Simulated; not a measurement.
# SnO2 (Cassiterite): field gradients as cell or settings change, part 2 of 4

More tests of how the quadrupolar parameters of SnO2 (Cassiterite) respond to changes of cell, atoms or settings. The cell is a refined structure from the COD. Its positions were relaxed in an earlier run. Planned: z stretched by -2 %, ions relaxed; z stretched by -1 %, ions relaxed; z stretched by +1 %, ions relaxed; z stretched by +2 %, ions relaxed.

DFT, PBE, plane-wave PAW, default files, scalar-relativistic, frozen cores. Earlier steps stand in the parts before.

## (3) Z stretched by -1 %, ions relaxed

input.yaml reads:

```yaml
crystal:
  lattice:
    - [4.738, 0.0, 0.0]
    - [0.0, 4.738, 0.0]
    - [0.0, 0.0, 3.154635]
  atoms:
    - { symbol: Sn, position: [0.0, 0.0, 0.0] }
    - { symbol: Sn, position: [0.5, 0.5, 0.5] }
    - { symbol: O, position: [0.3053957314, 0.3053957314, 0.0] }
    - { symbol: O, position: [0.1946042686, 0.8053957314, 0.5] }
    - { symbol: O, position: [0.6946042686, 0.6946042686, 0.0] }
    - { symbol: O, position: [0.8053957314, 0.1946042686, 0.5] }
kpoints:
  mp_grid: { grid: [7, 7, 9] }
scf:
  occupations: { method: fermi_dirac, width: 0.02 }
hamiltonian:
  xc: pbe
  pseudopotentials: { kind: paw, frozen_core: stored }
output:
  forces: true
  stress: true
  populations: true
  efg: { quadrupole_moments_barn: { Sn: -0.132, O: -0.02558 } }
relax:
  f_tol: 0.02
  max_steps: 60
```

Launch:

```bash
$ dft run input.yaml --threads 1 --pin off --max-ram 3072MiB --backend cpu --events-out ev --progress --plain --runs-dir out
```

The log of the run:

```text
Warning: output.stress: scf.convergence.dr2_threshold = 1e-7 eV (the SCF's general default) is looser than the 6e-10 eV advised for a printed stress (1e-10 eV for each atom of the cell: 6). What an SCF threshold leaves in a stress goes as its square root, and in the free energy as the threshold itself, and one threshold admits the most on a small cell: of the crystals measured, under no hybrid functional and no lock of the moments, on runs that ended without the residual-converged pass, on stresses that held no estimate of that error, the worst erred by over 100 MPa in a component at 1e-7 eV an atom and by under 5 at 1e-10. Every solve of this run answers to scf.convergence.dr2_threshold, and the tensor of one is reported: a single SCF on the reported geometry and on this run's grids (its basis.xc_grid and basis.ecutrho_ratio typed), with scf.convergence.dr2_threshold at 6e-10 eV or tighter, prints it and tightens no other solve. Else set scf.convergence.dr2_threshold to 6e-10 eV or tighter. The threshold is an SCF's pass mark: one that does not reach it within its budget of iterations ends unconverged, or closes short of it on a stop that the run arms, and scf.convergence.dr2_threshold's page says what that costs each kind of run
Warning: RAYON_NUM_THREADS=1 ignored (pool sized by the plan → 1); use --threads N
Sn: output.efg is read without spin–orbit coupling, which moves field gradients at and beside such atoms by some per cent and up to a factor of two; PAW files take it under magnetization.noncollinear and magnetization.spin_orbit
Engine: dft, x86_64-unknown-linux-gnu
Pseudopotentials: kind: paw
Pseudopotential: Sn, paw, valence charge 14, recommended cutoff 420 eV (normal), Sn.paw
Pseudopotential: O, paw, valence charge 6, recommended cutoff 420 eV (normal), O.paw
Functional definition: PBE
  parameter kappa = 0.804
  parameter beta = 0.06672455060314922
  exchange = pbe_x(kappa = kappa, mu = beta*pi^2/3)
  correlation = pbe_c(beta = beta)
Crystal: 6 atoms, lattice volume = 70.817 Å³
Basis set: ecut = 420 eV, 1411 PW (Γ), exchange–correlation on 64×64×48 points (8 copies of the dense FFT grid, shifted against one another)
Bands: 32, of which v1, the nominal top of the filled ones, is band 26 counted from 1 (25 counted from 0)
Symmetry: 16 space group operations
Space group: P42/mnm (ITA 136), of the structure as read, at distance tolerance 4.1e-5 Å
k-points: 50 of 441
Non-local potential: Sn, projectors of the file, l = 0: 2, l = 1: 2, l = 2: 2, l = 3: 2
Non-local potential: O, projectors of the file, l = 0: 2, l = 1: 2, l = 2: 1
PAW form: soft (Blöchl's): semilocal exchange-correlation on the pseudo side does not see the compensation charge
PAW one-centre angular grid: Sn, 590 points (default); XC on 64 Gauss nodes
PAW one-centre angular grid: O, 110 points (default); XC on 64 Gauss nodes
Initial density: superposition of atomic densities (neutral atoms: chi_scale 0, normalization atom), corrected by the library's trained network
Initial wavefunctions: pseudopotential atomic-orbital guess
Functional: x = pbe(κ = 0.804, μ = 0.2195149727645171), c = pbe(β = 0.06672455060314922)
SCF iter   1: F=—  HF=-14317.778494 eV  |F-HF|=—  |Δ(HF+E_count)|=         —  Δρ=1.09e-3  dr2=2.66e-4  ethr=1.77e-3  ⟨swp⟩=6.4  Hψ=7128  notcnv=0
preconditioner: auto → Resta (q_TF=auto, 2.591 Å⁻¹)  ε∞=3.6  [insulator: Δε(μ)=1.394 eV  Ē_g=19.886 eV  σ=0.020 eV  W_gap=1.00  n_scr=18 (ndim 8)  ℏωp=31.8 eV  f_vac=0.027  D(μ)=0.00/eV (n_scr^D=0)  ε∞_Penn≈3.6]
SCF iter   2: F=—  HF=-14317.780257 eV  |F-HF|=—  |Δ(HF+E_count)|=   1.76e-3  Δρ=5.91e-4  dr2=7.69e-5  ethr=5.12e-7  ⟨swp⟩=2.9  Hψ=3719  notcnv=0  defer=39
SCF iter   3: F=—  HF=-14317.780571 eV  |F-HF|=—  |Δ(HF+E_count)|=   3.14e-4  Δρ=1.84e-4  dr2=1.74e-5  ethr=1.48e-7  ⟨swp⟩=3.0  Hψ=2802  notcnv=0  defer=39
iter 4 did not close the SCF: its close was put off for the readings that it lacked (scf_convergence_deferred on its scf_iter line)
SCF iter   4: F=-14317.780583 eV  HF=-14317.780582 eV  |F-HF|=1.15e-6  |Δ(HF+E_count)|=   1.09e-5  Δρ=4.89e-5  dr2=7.75e-7  ethr=3.35e-8  ⟨swp⟩=2.0  Hψ=2121  notcnv=0  defer=39
iter 5 did not close the SCF: its close was put off for the readings that it lacked (scf_convergence_deferred on its scf_iter line)
SCF iter   5: F=-14317.780583 eV  HF=-14317.780583 eV  |F-HF|=2.83e-7  |Δ(HF+E_count)|=   1.09e-6  Δρ=1.86e-5  dr2=1.27e-7  ethr=1.49e-9  ⟨swp⟩=2.0  Hψ=2646  notcnv=0  defer=39
SCF iter   6: F=-14317.780583 eV  HF=-14317.780583 eV  |F-HF|=9.89e-9  |Δ(HF+E_count)|=   3.05e-7  Δρ=3.67e-6  dr2=5.75e-9  ethr=2.43e-10  ⟨swp⟩=1.0  Hψ=4107  notcnv=0
SCF 1 converged in 6 iterations: F = -14317.780583 eV  dr2 = 5.75e-9
relax step   1: F+E_penalty+E_count = -14317.78058296 eV  Δ(F+E_penalty+E_count) = +0.000e0 eV  max|allowed force component| = 6.077e-2 eV/Å  Δτ_max = 0.0000 Å  (6 SCF iters, dr2 threshold 1.00e-5 eV, accepted)
Initial density: handed on by an earlier stage of this run
Initial wavefunctions: those handed on with the density
iter 1 solved again at ethr=1.26e-7 eV; its pass at ethr=3.10e-3 eV (dr2=6.57e-5 eV) is discarded
SCF iter   1: F=—  HF=-14317.781148 eV  |F-HF|=—  |Δ(HF+E_count)|=         —  Δρ=4.28e-4  dr2=6.77e-5  ethr=1.26e-7  ⟨swp⟩=2.0  Hψ=5064  notcnv=0  defer=88
preconditioner: auto → Resta (q_TF=auto, 2.591 Å⁻¹)  ε∞=3.6  [insulator: Δε(μ)=1.386 eV  Ē_g=19.882 eV  σ=0.020 eV  W_gap=1.00  n_scr=18 (ndim 8)  ℏωp=31.8 eV  f_vac=0.027  D(μ)=0.00/eV (n_scr^D=0)  ε∞_Penn≈3.6]
SCF iter   2: F=—  HF=-14317.781140 eV  |F-HF|=—  |Δ(HF+E_count)|=   7.61e-6  Δρ=2.27e-4  dr2=2.09e-5  ethr=1.26e-7  ⟨swp⟩=1.0  Hψ=1512  notcnv=0  defer=88
SCF iter   3: F=—  HF=-14317.781135 eV  |F-HF|=—  |Δ(HF+E_count)|=   5.01e-6  Δρ=3.48e-5  dr2=5.58e-7  ethr=4.02e-8  ⟨swp⟩=2.0  Hψ=2132  notcnv=0  defer=88
SCF iter   4: F=-14317.781135 eV  HF=-14317.781135 eV  |F-HF|=6.25e-9  |Δ(HF+E_count)|=   5.91e-8  Δρ=1.22e-5  dr2=6.00e-8  ethr=1.92e-10  ⟨swp⟩=5.6  Hψ=6298  notcnv=0
SCF 2 converged in 4 iterations: F = -14317.781135 eV  dr2 = 6.00e-8
relax step   2: F+E_penalty+E_count = -14317.78113510 eV  Δ(F+E_penalty+E_count) = -5.521e-4 eV  max|allowed force component| = 1.695e-2 eV/Å  Δτ_max = 0.0025 Å  (4 SCF iters, accepted)
NSCF: frozen V_eff on 50 k-points
the band table was solved once a step of the walk had ended and its energy, with any forces and stress, was formed, with the checks that follow a solve (7533 applications of the Hamiltonian). They found nothing against the state; the energy, forces and stress were not computed again (output.eigenvalues in the input reference)
SCF converged after 4 iterations
Free energy (F): -14317.781135 eV
Harris-Foulkes:  -14317.781135 eV  (|F-HF|=6.25e-9)
Internal energy: -14317.781135 eV  (E = F + TS)
E sigma→0 (E₀):  -14317.781135 eV
Fermi energy:    10.376132 eV
--- Per-component energies (eV) ---
  E_band       = -107.352614
  E_kinetic    = 1086.713528
  E_local      = -2843.392334  (includes V_loc(G=0)·N_el)
  E_nonlocal   = 135.117805
  E_hartree    = 1485.622120
  E_xc         = -1055.294028
  E_vxc        = -564.539084  (∫ρ·V_xc dr)
  E_paw        = -8930.864515  (= ΣΔE_a)
  E_vpaw       = -892.507971  (= ΣTr[D̂ρ^β])
  E_aug_tail   = 0.009987  (compensation charges beyond the density's cutoff)
  E_ewald      = -4195.693699
  E_smearing   = -0.000000  (= −TS)
  E_closure    = 0.000000  (closes the sum)
  Σ components = -14317.781135   (vs F -14317.781135, Δ=0.00e0)
--- Forces (eV/Å), atoms counted from 1 ---
  atom   1  Sn     0.00000000    -0.00000000     0.00000000
  atom   2  Sn    -0.00000000    -0.00000000    -0.00000000
  atom   3  O     -0.01694646    -0.01694646     0.00000000
  atom   4  O      0.01694646    -0.01694646    -0.00000000
  atom   5  O      0.01694646     0.01694646    -0.00000000
  atom   6  O     -0.01694646     0.01694646     0.00000000
  max |Σ_I F_I| component: 1.39e-17 eV/Å
--- Stress (GPa, compression-positive) ---
       11.719472       0.000000       0.000000
        0.000000      11.719472       0.000000
        0.000000       0.000000      16.857664
  P = ⅓ Tr σ = 13.4322 GPa (134.322 kbar)
--- PAW observables at the nuclei: V_zz in 10²¹ V/m², potentials from the cell's mean, atoms counted from 1 ---
  atom   1  Sn V_zz =    -4.614536   η = 0.9783   by run symmetry: allowed   C_q = +14.7284 MHz
            electrostatic potential = -8174.863959 V   contact ρ = none
  atom   2  Sn V_zz =    -4.614536   η = 0.9783   by run symmetry: allowed   C_q = +14.7284 MHz
            electrostatic potential = -8174.863959 V   contact ρ = none
  atom   3  O  V_zz =   -10.750196   η = 0.1616   by run symmetry: allowed   C_q = +6.6492 MHz
            electrostatic potential = -627.478138 V   contact ρ = none
  atom   4  O  V_zz =   -10.750196   η = 0.1616   by run symmetry: allowed   C_q = +6.6492 MHz
            electrostatic potential = -627.478138 V   contact ρ = none
  atom   5  O  V_zz =   -10.750196   η = 0.1616   by run symmetry: allowed   C_q = +6.6492 MHz
            electrostatic potential = -627.478138 V   contact ρ = none
  atom   6  O  V_zz =   -10.750196   η = 0.1616   by run symmetry: allowed   C_q = +6.6492 MHz
            electrostatic potential = -627.478138 V   contact ρ = none
--- Band table (eV; the first three rows and the last of 50) ---
  k-point 0: bands = ["-11.4738", "-10.6700", "-10.3709", "-10.3422", "-10.3422", "-10.2619", "-10.2093", "-10.1164", "-10.0940", "-10.0940", "-9.3296", "-7.4888", "-7.4888", "-5.5705", "1.4518", "5.5111", "5.5111", "5.7782", "6.5096", "7.7011", "7.7863", "8.4761", "8.4761", "8.8774", "8.8774", "9.6831", "11.0685", "16.1082", "16.1494", "16.1494", "20.1297", "20.4249"]
  k-point 1: bands = ["-11.4120", "-10.5906", "-10.4760", "-10.4760", "-10.3464", "-10.2739", "-10.2039", "-10.1167", "-10.1128", "-10.1128", "-9.2645", "-7.2751", "-7.2751", "-5.6642", "1.4485", "5.6304", "5.6304", "5.6614", "6.5930", "6.8791", "7.6914", "7.9929", "7.9929", "8.9177", "8.9177", "9.5783", "11.8526", "16.3625", "16.6831", "16.6831", "19.3650", "21.1148"]
  k-point 2: bands = ["-11.2450", "-10.7650", "-10.7650", "-10.4354", "-10.2832", "-10.2796", "-10.1893", "-10.1503", "-10.1503", "-10.1184", "-9.0381", "-6.7849", "-6.7849", "-5.9594", "1.4739", "5.4607", "5.4623", "5.9381", "5.9381", "6.8366", "7.0656", "7.0656", "7.2965", "8.8541", "8.8541", "9.2760", "13.2621", "16.7899", "17.9201", "17.9201", "18.7149", "21.6104"]
  k-point 49: bands = ["-11.2493", "-11.1998", "-10.7191", "-10.6433", "-10.2177", "-10.2167", "-10.1355", "-10.1345", "-10.1003", "-10.0989", "-7.4686", "-7.3665", "-6.0233", "-5.9517", "1.7569", "1.8289", "4.7170", "4.7172", "6.2542", "7.0203", "7.2247", "7.9277", "8.6760", "8.6831", "8.7908", "8.8065", "14.7102", "14.7532", "18.6106", "18.8209", "20.6595", "20.8691"]
--- Relaxed structure (2 steps of the walk, 2 accepted, 0 SCFs on fresh bases) ---
  F+E_penalty+E_count = -14317.78113510 eV   max|allowed force component| = 1.695e-2 eV/Å
  atoms:
    - { symbol: Sn, position: [7.627706292989287e-21, -1.525541258597863e-20, -7.124580811321163e-36] }
    - { symbol: Sn, position: [0.49999999999999994, 0.49999999999999994, 0.5] }
    - { symbol: O, position: [0.3050208755669481, 0.3050208755669481, 6.528381580248263e-36] }
    - { symbol: O, position: [0.19497912443305185, 0.805020875566948, 0.5] }
    - { symbol: O, position: [0.6949791244330518, 0.6949791244330518, 1.0344056659114827e-35] }
    - { symbol: O, position: [0.805020875566948, 0.19497912443305185, 0.5] }
--- Löwdin populations: 6 sites ---
  site symbol       q [e]
     0     Sn     12.2418
     1     Sn     12.2418
     2      O      6.8123
     3      O      6.8123
     4      O      6.8123
     5      O      6.8123
  spilling = 0.005136 (of n_electrons = 52.000000)
```

Run time: 36 s. Hardware: 1 thread of Intel Xeon at 2.50GHz (Skylake/Cascade Lake), shared host; peak memory 0.42 GiB.

Step by step:

```
step  energy change (eV)  largest force component (eV/Å)
   1              0.0000                           0.061
   2             -0.0006                           0.017
```

Largest displacement: 0.003 Å (atom 4 and its like, O); mean 0.002 Å.

The run ends with gap on the mesh 1.39 eV, largest force 0.024 eV/Å, pressure 13.4 GPa.

What changed since step 2 (V_zz in 10²¹ V/m²):

```
site       atoms  V_zz, step 2  V_zz, step 3  η, step 2  η, step 3
  Sn        1, 2         -4.69         -4.61       0.71       0.98
   O  3, 4, 5, …        -10.65        -10.75       0.19       0.16
```

The sizes of the gradients above 0.15 moved by 1.6 % at Sn (-4.689 to -4.615). With rigid cores the core electrons don't respond to the crystal's field.

(Part 2 of 4 ends here.)
